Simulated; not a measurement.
# WF (doublet): the correlation ladder, def2-TZVPP

Aim: climb from Hartree-Fock through coupled cluster for WF (doublet) at one geometry and basis, and see what each rung misses.

Method: def2-TZVPP, core rule «outside noble gas», up to 5 orbitals frozen; program: unnamed code, Gaussian basis.

The runs, in order: UHF; CCSD(T) on ROHF; CCSD(T) on UHF; CCSDT(Q) on ROHF.

15 further runs of the same task are left out: 9 for a known fault of the program, 1 that didn't finish, 5 set aside as unsound or not needed.

**1. What is computed**

The geometry is a PBE0/def2-TZVP stationary point (not a proven minimum). No spin-orbit coupling is included. Elements past krypton take def2 core potentials.

2 atoms, charge 0, spin multiplicity 2.

Atoms are counted from 1 here; the program's logs count them from 0.

Bond lengths: W1–F2 1.828 Å.

As a file:

```xyz
2
charge 0, multiplicity 2
W     0.0000    0.0000    0.0000
F     0.0000    0.0000    1.8279
```

In the tables R marks a restricted open-shell determinant and U an unrestricted one; energies count from the table's Hartree-Fock row.

**2. UHF**

File in.yaml:

```yaml
crystal:
  periodic: [false, false, false]
  atoms:
    - {symbol: W, position_ang: [0.000000, 0.000000, 0.000000]}
    - {symbol: F, position_ang: [0.000000, 0.000000, 1.827922]}
basis:
  gaussian: {orbitals: def2-TZVPP}
magnetization: {spin_polarized: true, initial_magnetization: 1}
hamiltonian: {xc: hf}
output: {orbitals: {seedname: orbitals}}
```

Started as:

```bash
dft run in.yaml --threads 1 --pin off --events-out ev --progress --plain --max-ram 2816MiB --backend cpu
```

The log of the run:

```text
Functional definition: HF
  name "HF"
  cite "Fock, Z. Phys. 61, 126 (1930) doi:10.1007/BF01340294"
  parent pbe
  exchange = exact_x
  correlation = 0
719 factors; their error is unknown
mean field evaluation 1: about -4508.3068 eV, gradient 2.2e1 eV
mean field evaluation 2: about -4509.4520 eV, gradient 1.8e1 eV
mean field evaluation 4: about -4510.5478 eV, gradient 1.1e0 eV
mean field evaluation 8: about -4510.5797 eV, gradient 7.7e-1 eV
mean field evaluation 16: about -4511.0828 eV, gradient 4.8e-1 eV
mean field evaluation 32: about -4512.2339 eV, gradient 5.7e-2 eV
mean field evaluation 64: about -4511.1959 eV, gradient 8.5e-1 eV
mean field evaluation 96: about -4511.5291 eV, gradient 3.8e0 eV
mean field evaluation 128: about -4512.0167 eV, gradient 3.2e-1 eV
mean field evaluation 160: about -4511.9951 eV, gradient 1.0e0 eV
mean field evaluation 192: about -4511.1842 eV, gradient 1.7e0 eV
mean field evaluation 224: about -4511.7181 eV, gradient 3.9e0 eV
mean field evaluation 256: about -4511.9520 eV, gradient 1.9e-1 eV
mean field evaluation 288: about -4511.5201 eV, gradient 3.9e0 eV
mean field evaluation 320: about -4511.2321 eV, gradient 5.5e-1 eV
mean field evaluation 352: about -4511.1105 eV, gradient 5.6e-1 eV
mean field evaluation 384: about -4509.6058 eV, gradient 1.5e1 eV
mean field evaluation 416: about -4511.9778 eV, gradient 1.2e-4 eV
mean field evaluation 448: about -4510.9049 eV, gradient 3.7e-2 eV
mean field evaluation 480: about -4511.9673 eV, gradient 5.6e-1 eV
mean field evaluation 512: about -4510.8320 eV, gradient 4.2e0 eV
mean field -4512.23393898 eV, -165.8215387555 hartree, gradient 6.6e-6 eV, S^2 2.503639; 12 other end points of the search recorded, 0 dependent functions left out
reference -4512.23393898 eV, -165.8215387555 hartree; 12, 11 occupied and 75, 76 virtual orbitals, 719 factors
Total energy: -4512.23393898 eV, -165.8215387555 hartree
```

It took 14 s on 1 thread of AMD EPYC 7R13, shared host.

From the report: ⟨S²⟩ of the determinant 2.504 (pure doublet: 0.75). The determinant is far from a pure spin state, so its energy mixes those of several spin states (harmless only where they are near-degenerate, as at dissociation).

**3. CCSD(T) on ROHF**

File in.yaml:

```yaml
crystal:
  periodic: [false, false, false]
  atoms:
    - {symbol: W, position_ang: [0.000000, 0.000000, 0.000000]}
    - {symbol: F, position_ang: [0.000000, 0.000000, 1.827922]}
basis:
  gaussian: {orbitals: def2-TZVPP}
magnetization: {spin_polarized: false, initial_magnetization: 1}
correlation: {method: ccsd_t, electrons: outside_noble_gas}
```

Started as:

```bash
dft run in.yaml --threads 2 --pin off --events-out ev --progress --plain --max-ram 16896MiB --backend cuda --devices 0, --max-vram 18GiB
```

The log of the run:

```text
Functional definition: HF
  name "HF"
  cite "Fock, Z. Phys. 61, 126 (1930) doi:10.1007/BF01340294"
  parent pbe
  exchange = exact_x
  correlation = 0
581 factors; integrals over basis functions are off by at most 8.1e-4 eV
mean field evaluation 1: about -4508.3553 eV, gradient 3.0e1 eV
mean field evaluation 2: about -4508.3633 eV, gradient 3.0e1 eV
mean field evaluation 4: about -4510.4826 eV, gradient 3.0e0 eV
mean field evaluation 8: about -4510.5215 eV, gradient 3.1e-1 eV
mean field evaluation 16: about -4510.5229 eV, gradient 2.2e-6 eV
mean field evaluation 32: about -4510.9560 eV, gradient 9.0e-2 eV
mean field evaluation 64: about -4510.5061 eV, gradient 8.6e-1 eV
mean field evaluation 96: about -4510.1524 eV, gradient 1.0e-1 eV
mean field evaluation 128: about -4510.8538 eV, gradient 6.9e-3 eV
mean field evaluation 160: about -4510.5229 eV, gradient 6.9e-4 eV
mean field evaluation 192: about -4510.8906 eV, gradient 6.4e-1 eV
mean field evaluation 224: about -4510.2114 eV, gradient 9.0e-1 eV
mean field evaluation 256: about -4510.5600 eV, gradient 2.5e0 eV
mean field evaluation 288: about -4510.7890 eV, gradient 3.8e0 eV
mean field evaluation 320: about -4510.9120 eV, gradient 3.1e-1 eV
mean field evaluation 352: about -4510.8717 eV, gradient 5.3e-2 eV
mean field evaluation 384: about -4508.9534 eV, gradient 2.7e0 eV
mean field evaluation 416: about -4510.5229 eV, gradient 3.3e-3 eV
mean field evaluation 448: about -4510.8705 eV, gradient 5.4e-2 eV
mean field evaluation 480: about -4510.0391 eV, gradient 1.2e1 eV
mean field evaluation 512: about -4510.1477 eV, gradient 7.2e-1 eV
mean field evaluation 544: about -4509.6893 eV, gradient 1.2e1 eV
mean field evaluation 576: about -4510.8718 eV, gradient 3.1e-2 eV
mean field evaluation 608: about -4509.5370 eV, gradient 1.6e1 eV
mean field evaluation 640: about -4509.6808 eV, gradient 3.5e0 eV
mean field evaluation 672: about -4507.5315 eV, gradient 1.5e1 eV
mean field evaluation 704: about -4508.0838 eV, gradient 2.8e0 eV
mean field evaluation 736: about -4510.8415 eV, gradient 9.7e-1 eV
mean field evaluation 768: about -4509.3492 eV, gradient 2.9e1 eV
mean field evaluation 800: about -4510.8718 eV, gradient 1.5e-3 eV
mean field evaluation 832: about -4510.1576 eV, gradient 6.0e-3 eV
mean field evaluation 864: about -4510.1518 eV, gradient 1.0e-1 eV
mean field evaluation 896: about -4510.0631 eV, gradient 3.6e0 eV
mean field evaluation 928: about -4509.0432 eV, gradient 2.9e-1 eV
mean field evaluation 960: about -4508.8877 eV, gradient 4.7e-1 eV
mean field evaluation 992: about -4510.1525 eV, gradient 1.3e-4 eV
mean field evaluation 1024: about -4510.1521 eV, gradient 1.1e-1 eV
mean field evaluation 1056: about -4507.6665 eV, gradient 2.8e0 eV
mean field evaluation 1088: about -4507.7149 eV, gradient 1.0e0 eV
mean field evaluation 1120: about -4507.5735 eV, gradient 2.2e1 eV
mean field evaluation 1152: about -4510.1560 eV, gradient 2.1e-1 eV
mean field evaluation 1184: about -4510.8709 eV, gradient 1.7e-1 eV
mean field evaluation 1216: about -4510.1350 eV, gradient 4.0e-1 eV
mean field evaluation 1248: about -4508.6807 eV, gradient 1.1e1 eV
mean field evaluation 1280: about -4508.8992 eV, gradient 2.7e-2 eV
mean field evaluation 1312: about -4509.3454 eV, gradient 6.2e-4 eV
mean field evaluation 1344: about -4506.9257 eV, gradient 4.3e-2 eV
mean field evaluation 1376: about -4508.1688 eV, gradient 5.8e0 eV
mean field evaluation 1408: about -4508.3148 eV, gradient 5.1e0 eV
mean field evaluation 1440: about -4507.7744 eV, gradient 1.1e-1 eV
mean field evaluation 1472: about -4507.8052 eV, gradient 1.3e0 eV
mean field evaluation 1504: about -4510.8538 eV, gradient 6.8e-4 eV
mean field evaluation 1536: about -4510.5225 eV, gradient 3.3e-2 eV
mean field evaluation 1568: about -4510.8085 eV, gradient 1.3e0 eV
mean field evaluation 1600: about -4509.6903 eV, gradient 1.5e0 eV
mean field evaluation 1632: about -4510.1525 eV, gradient 3.0e-3 eV
mean field evaluation 1664: about -4507.1862 eV, gradient 6.1e0 eV
mean field evaluation 1696: about -4509.3454 eV, gradient 4.2e-2 eV
mean field evaluation 1728: about -4508.8914 eV, gradient 1.8e-1 eV
mean field evaluation 1760: about -4509.0481 eV, gradient 2.0e-2 eV
mean field evaluation 1792: about -4508.0178 eV, gradient 6.6e-1 eV
mean field evaluation 1824: about -4508.3330 eV, gradient 5.3e0 eV
mean field evaluation 1856: about -4508.3250 eV, gradient 5.2e0 eV
mean field evaluation 1888: about -4510.8718 eV, gradient 6.0e-3 eV
mean field evaluation 1920: about -4510.5149 eV, gradient 1.7e-1 eV
mean field evaluation 1952: about -4510.8538 eV, gradient 1.0e-3 eV
mean field evaluation 1984: about -4510.1372 eV, gradient 7.6e-1 eV
mean field evaluation 2016: about -4510.1525 eV, gradient 1.1e-3 eV
mean field evaluation 2048: about -4509.3445 eV, gradient 2.1e-1 eV
mean field evaluation 2080: about -4509.0481 eV, gradient 2.6e-4 eV
mean field evaluation 2112: about -4508.8992 eV, gradient 6.6e-2 eV
mean field evaluation 2144: about -4507.7747 eV, gradient 6.0e-2 eV
mean field evaluation 2176: about -4510.8718 eV, gradient 1.5e-3 eV
mean field evaluation 2208: about -4510.4981 eV, gradient 4.7e-1 eV
mean field evaluation 2240: about -4510.4883 eV, gradient 3.7e-1 eV
mean field evaluation 2272: about -4508.6711 eV, gradient 1.5e1 eV
mean field evaluation 2304: about -4510.6669 eV, gradient 2.9e0 eV
mean field evaluation 2336: about -4509.0019 eV, gradient 5.0e0 eV
mean field evaluation 2368: about -4507.4186 eV, gradient 2.8e-2 eV
mean field evaluation 2400: about -4509.0481 eV, gradient 1.2e-3 eV
mean field evaluation 2432: about -4507.8880 eV, gradient 1.1e0 eV
mean field evaluation 2464: about -4510.8374 eV, gradient 7.7e-1 eV
mean field evaluation 2496: about -4510.5229 eV, gradient 8.3e-4 eV
mean field evaluation 2528: about -4510.1357 eV, gradient 9.6e-4 eV
mean field evaluation 2560: about -4510.1576 eV, gradient 6.7e-3 eV
mean field evaluation 2592: about -4509.3440 eV, gradient 1.5e-1 eV
mean field evaluation 2624: about -4509.0481 eV, gradient 1.7e-2 eV
mean field evaluation 2656: about -4507.4186 eV, gradient 5.5e-4 eV
mean field evaluation 2688: about -4507.7852 eV, gradient 7.5e-3 eV
mean field evaluation 2720: about -4509.1892 eV, gradient 2.7e-1 eV
mean field -4510.95613215 eV, -165.7745802206 hartree, gradient 1.5e-6 eV, S^2 0.750000; 38 other end points of the search recorded, 0 dependent functions left out
mean field evaluation 2752: about -4512.2223 eV, gradient 3.4e-1 eV
mean field evaluation 2784: about -4512.2340 eV, gradient 2.1e-2 eV
mean field evaluation 2816: about -4510.5262 eV, gradient 5.6e-1 eV
mean field evaluation 2848: about -4510.4799 eV, gradient 3.7e-1 eV
mean field evaluation 2880: about -4510.9916 eV, gradient 1.7e-1 eV
mean field evaluation 2912: about -4511.7876 eV, gradient 4.0e0 eV
mean field evaluation 2944: about -4512.2199 eV, gradient 3.2e-1 eV
mean field evaluation 2976: about -4511.9554 eV, gradient 1.4e0 eV
mean field evaluation 3008: about -4511.9972 eV, gradient 4.9e-1 eV
mean field evaluation 3040: about -4510.5271 eV, gradient 2.9e-1 eV
determinant -4510.95613215 eV, -165.7745802206 hartree, with singles and doubles -4521.89307348 eV, -166.1765054013 hartree
determinant -4510.91708003 eV, -165.7731450815 hartree, with singles and doubles -4521.88859689 eV, -166.1763408895 hartree
determinant -4510.87179743 eV, -165.7714809767 hartree, with singles and doubles -4521.81918709 eV, -166.1737901263 hartree
determinant -4510.85381302 eV, -165.7708200621 hartree, with singles and doubles -4521.83420299 eV, -166.1743419507 hartree
determinant -4510.52288331 eV, -165.7586586193 hartree, with singles and doubles -4521.79992635 eV, -166.1730823072 hartree
determinant -4510.52288331 eV, -165.7586586193 hartree, with singles and doubles -4521.79779467 eV, -166.1730039693 hartree
determinant -4510.15764057 eV, -165.7452361962 hartree, with singles and doubles -4521.28661274 eV, -166.1542183800 hartree
determinant -4510.15253610 eV, -165.7450486104 hartree, with singles and doubles -4521.21574748 eV, -166.1516141299 hartree
determinant -4510.13570788 eV, -165.7444301849 hartree, with singles and doubles -4520.92207226 eV, -166.1408217646 hartree
determinant -4510.10351886 eV, -165.7432472600 hartree, with singles and doubles -4521.09136825 eV, -166.1470432774 hartree
determinant -4509.84498545 eV, -165.7337463327 hartree, with singles and doubles -4520.59376446 eV, -166.1287566756 hartree
determinant -4509.34544173 eV, -165.7153884394 hartree, with singles and doubles -4520.27732176 eV, -166.1171276205 hartree
determinant -4509.19825976 eV, -165.7099796018 hartree, with singles and doubles -4520.03790432 eV, -166.1083291922 hartree
determinant -4509.04807007 eV, -165.7044602326 hartree, with singles and doubles -4520.33449288 eV, -166.1192286206 hartree
determinant -4508.89924745 eV, -165.6989911021 hartree, with singles and doubles -4520.20520640 eV, -166.1144774300 hartree
determinant -4508.09682414 eV, -165.6695025895 hartree, with singles and doubles -4519.05385779 eV, -166.0721661491 hartree
determinant -4507.78522951 eV, -165.6580516979 hartree, with singles and doubles -4518.87443562 eV, -166.0655725059 hartree
determinant -4507.77475846 eV, -165.6576668941 hartree, with singles and doubles -4518.87355178 eV, -166.0655400255 hartree
determinant -4510.95613215 eV, -165.7745802206 hartree, with singles and doubles -4521.86694561 eV, -166.1755452197 hartree
determinant -4510.91708003 eV, -165.7731450815 hartree, with singles and doubles -4521.87080468 eV, -166.1756870379 hartree
determinant -4510.87179743 eV, -165.7714809767 hartree, with singles and doubles -4521.78561044 eV, -166.1725562074 hartree
determinant -4510.85381302 eV, -165.7708200621 hartree, with singles and doubles -4521.81137678 eV, -166.1735031027 hartree
determinant -4510.52288331 eV, -165.7586586193 hartree, with singles and doubles -4521.77300216 eV, -166.1720928617 hartree
determinant -4510.52288331 eV, -165.7586586193 hartree, with singles and doubles -4521.77300396 eV, -166.1720929278 hartree
mean field evaluation 3072: about -4510.5906 eV, gradient 9.1e0 eV
unrestricted determinant -4512.23401840 eV, -165.8215416742 hartree, S^2 2.5036
5 core orbitals not correlated: weight in the atoms' cores, before any rotation towards them, 0.972 or more for the frozen orbitals, at most 0.033 for the correlated occupied ones
reference -4510.91708003 eV, -165.7731450815 hartree; 7, 6 occupied and 75, 76 virtual orbitals, 581 factors
second order -10.61723409 eV of doubles, -0.01995117 eV of singles
cycle   1  -10.95371943 eV  change    5.2e-6 eV  update   7.2e-6
perturbative correction -0.51900570 eV, -0.0190731078 hartree
Total energy: -4522.38980516 eV, -166.1947599536 hartree
```

Run time: 15 s. Hardware: 1 × H100 (card shared with other runs) with 2 threads of AMD EPYC 7R13, shared host; peak host memory 0.85 GiB.

From the report: correlation -11.4727 eV; T1 0.058; largest double amplitude 0.09.

**4. CCSD(T) on UHF**

in.yaml, as its differences from that of step 3:

```diff
@@ -7,3 +7,3 @@
   gaussian: {orbitals: def2-TZVPP}
-magnetization: {spin_polarized: false, initial_magnetization: 1}
+magnetization: {spin_polarized: true, initial_magnetization: 1}
 correlation: {method: ccsd_t, electrons: outside_noble_gas}
```

Launched as before.

The log of the run:

```text
Functional definition: HF
  name "HF"
  cite "Fock, Z. Phys. 61, 126 (1930) doi:10.1007/BF01340294"
  parent pbe
  exchange = exact_x
  correlation = 0
581 factors; integrals over basis functions are off by at most 8.1e-4 eV
mean field evaluation 1: about -4508.3857 eV, gradient 2.2e1 eV
mean field evaluation 2: about -4508.3938 eV, gradient 2.2e1 eV
mean field evaluation 4: about -4510.5656 eV, gradient 2.7e0 eV
mean field evaluation 8: about -4510.7350 eV, gradient 8.2e-1 eV
mean field evaluation 16: about -4511.0826 eV, gradient 4.8e-1 eV
mean field evaluation 32: about -4509.5269 eV, gradient 1.8e1 eV
mean field evaluation 64: about -4510.5403 eV, gradient 4.4e-1 eV
mean field evaluation 96: about -4510.5236 eV, gradient 3.7e-1 eV
mean field evaluation 128: about -4512.2283 eV, gradient 1.7e-1 eV
mean field evaluation 160: about -4511.6971 eV, gradient 9.3e-1 eV
mean field evaluation 192: about -4511.9778 eV, gradient 2.8e-6 eV
mean field evaluation 224: about -4511.9778 eV, gradient 1.5e-6 eV
mean field evaluation 256: about -4512.2223 eV, gradient 3.9e-1 eV
mean field evaluation 288: about -4511.1619 eV, gradient 1.2e0 eV
mean field evaluation 320: about -4511.8092 eV, gradient 4.3e0 eV
mean field evaluation 352: about -4512.2333 eV, gradient 1.5e-1 eV
mean field evaluation 384: about -4511.8768 eV, gradient 8.8e-1 eV
mean field evaluation 416: about -4511.7707 eV, gradient 1.2e-4 eV
mean field evaluation 448: about -4511.6557 eV, gradient 2.3e-2 eV
mean field evaluation 480: about -4512.2339 eV, gradient 1.7e-2 eV
mean field evaluation 512: about -4512.2310 eV, gradient 5.9e-2 eV
mean field evaluation 544: about -4511.6882 eV, gradient 7.6e-1 eV
mean field evaluation 576: about -4512.0038 eV, gradient 1.1e-1 eV
mean field evaluation 608: about -4512.0300 eV, gradient 1.4e-1 eV
mean field evaluation 640: about -4512.0143 eV, gradient 1.5e0 eV
mean field evaluation 672: about -4512.0305 eV, gradient 1.4e-1 eV
mean field evaluation 704: about -4512.2319 eV, gradient 5.4e-2 eV
mean field evaluation 736: about -4512.2199 eV, gradient 1.3e-1 eV
mean field evaluation 768: about -4511.7990 eV, gradient 1.9e0 eV
mean field evaluation 800: about -4512.0250 eV, gradient 2.6e-1 eV
mean field evaluation 832: about -4511.9918 eV, gradient 4.1e-1 eV
mean field evaluation 864: about -4512.0279 eV, gradient 6.1e-2 eV
mean field evaluation 896: about -4512.0067 eV, gradient 2.8e-1 eV
mean field evaluation 928: about -4512.0284 eV, gradient 3.6e-2 eV
mean field evaluation 960: about -4511.5453 eV, gradient 9.4e-1 eV
mean field evaluation 992: about -4511.6173 eV, gradient 1.4e0 eV
mean field evaluation 1024: about -4511.3109 eV, gradient 6.6e-1 eV
mean field evaluation 1056: about -4511.0393 eV, gradient 6.1e-1 eV
mean field evaluation 1088: about -4510.8618 eV, gradient 1.3e0 eV
mean field evaluation 1120: about -4511.1280 eV, gradient 1.7e0 eV
mean field evaluation 1152: about -4511.0089 eV, gradient 2.6e0 eV
mean field evaluation 1184: about -4512.2333 eV, gradient 3.8e-2 eV
mean field evaluation 1216: about -4512.0905 eV, gradient 5.4e-1 eV
mean field evaluation 1248: about -4512.2340 eV, gradient 1.1e-2 eV
mean field evaluation 1280: about -4512.2070 eV, gradient 2.4e-1 eV
mean field evaluation 1312: about -4512.2340 eV, gradient 2.4e-3 eV
mean field evaluation 1344: about -4512.2281 eV, gradient 8.4e-2 eV
mean field evaluation 1376: about -4510.9524 eV, gradient 2.4e0 eV
mean field evaluation 1408: about -4512.0286 eV, gradient 2.5e-2 eV
mean field evaluation 1440: about -4510.9818 eV, gradient 1.3e-1 eV
mean field -4512.23401840 eV, -165.8215416742 hartree, gradient 9.1e-6 eV, S^2 2.503640; 25 other end points of the search recorded, 0 dependent functions left out
determinant -4512.23401840 eV, -165.8215416742 hartree, with singles and doubles -4522.60883332 eV, -166.2028090901 hartree
determinant -4511.97784943 eV, -165.8121276380 hartree, with singles and doubles -4522.37366010 eV, -166.1941666338 hartree
determinant -4511.88497133 eV, -165.8087144311 hartree, with singles and doubles -4522.50376717 eV, -166.1989479803 hartree
determinant -4511.65591104 eV, -165.8002966207 hartree, with singles and doubles -4522.35960333 eV, -166.1936500569 hartree
determinant -4511.44396967 eV, -165.7925079189 hartree, with singles and doubles -4522.11422190 eV, -166.1846324557 hartree
determinant -4511.42321941 eV, -165.7917453607 hartree, with singles and doubles -4521.90951904 eV, -166.1771097644 hartree
determinant -4511.11828496 eV, -165.7805392263 hartree, with singles and doubles -4521.58828617 eV, -166.1653046740 hartree
determinant -4511.09097838 eV, -165.7795357280 hartree, with singles and doubles -4521.45185002 eV, -166.1602907381 hartree
determinant -4512.23401840 eV, -165.8215416742 hartree, with singles and doubles -4522.73243203 eV, -166.2073512590 hartree
determinant -4511.97784943 eV, -165.8121276380 hartree, with singles and doubles -4522.49003389 eV, -166.1984432915 hartree
determinant -4511.88497133 eV, -165.8087144311 hartree, with singles and doubles -4522.57998925 eV, -166.2017490900 hartree
determinant -4511.65591104 eV, -165.8002966207 hartree, with singles and doubles -4522.51617044 eV, -166.1994037922 hartree
determinant -4511.44396967 eV, -165.7925079189 hartree, with singles and doubles -4522.15529728 eV, -166.1861419481 hartree
determinant -4510.99542344 eV, -165.7760241490 hartree, with singles and doubles -4521.77581413 eV, -166.1721961994 hartree
5 core orbitals not correlated: weight in the atoms' cores, before any rotation towards them, 0.976 or more for the frozen orbitals, at most 0.035 for the correlated occupied ones
reference -4512.23401840 eV, -165.8215416742 hartree; 7, 6 occupied and 75, 76 virtual orbitals, 581 factors
second order -9.96312759 eV of doubles, -0.00000000 eV of singles
cycle   1  -10.49841787 eV  change   -4.2e-6 eV  update   5.7e-6
cycle   2  -10.49841667 eV  change    1.2e-6 eV  update   5.1e-6
cycle   3  -10.49842440 eV  change   -7.7e-6 eV  update   4.5e-6
cycle   4  -10.49842672 eV  change   -2.3e-6 eV  update   2.9e-6
cycle   5  -10.49842954 eV  change   -2.8e-6 eV  update   2.3e-6
perturbative correction -0.63184753 eV, -0.0232199684 hartree
WARN: the results are in doubt because among natural orbitals the method converges to other amplitudes
Total energy: -4523.36429547 eV, -166.2305718120 hartree
In doubt: among natural orbitals the method converges to other amplitudes
```

It took 12 s on 1 × H100 (card shared with other runs) with 2 threads of AMD EPYC 7R13, shared host; peak host memory 0.85 GiB.

From the report: ⟨S²⟩ of the determinant 2.504 (pure doublet: 0.75); correlation -11.1303 eV; T1 0.032; largest double amplitude 0.20. The determinant is far from a pure spin state, so its energy mixes those of several spin states (harmless only where they are near-degenerate, as at dissociation). Mind the lines of doubt at the end of the log.

[end of part 1 of 2]
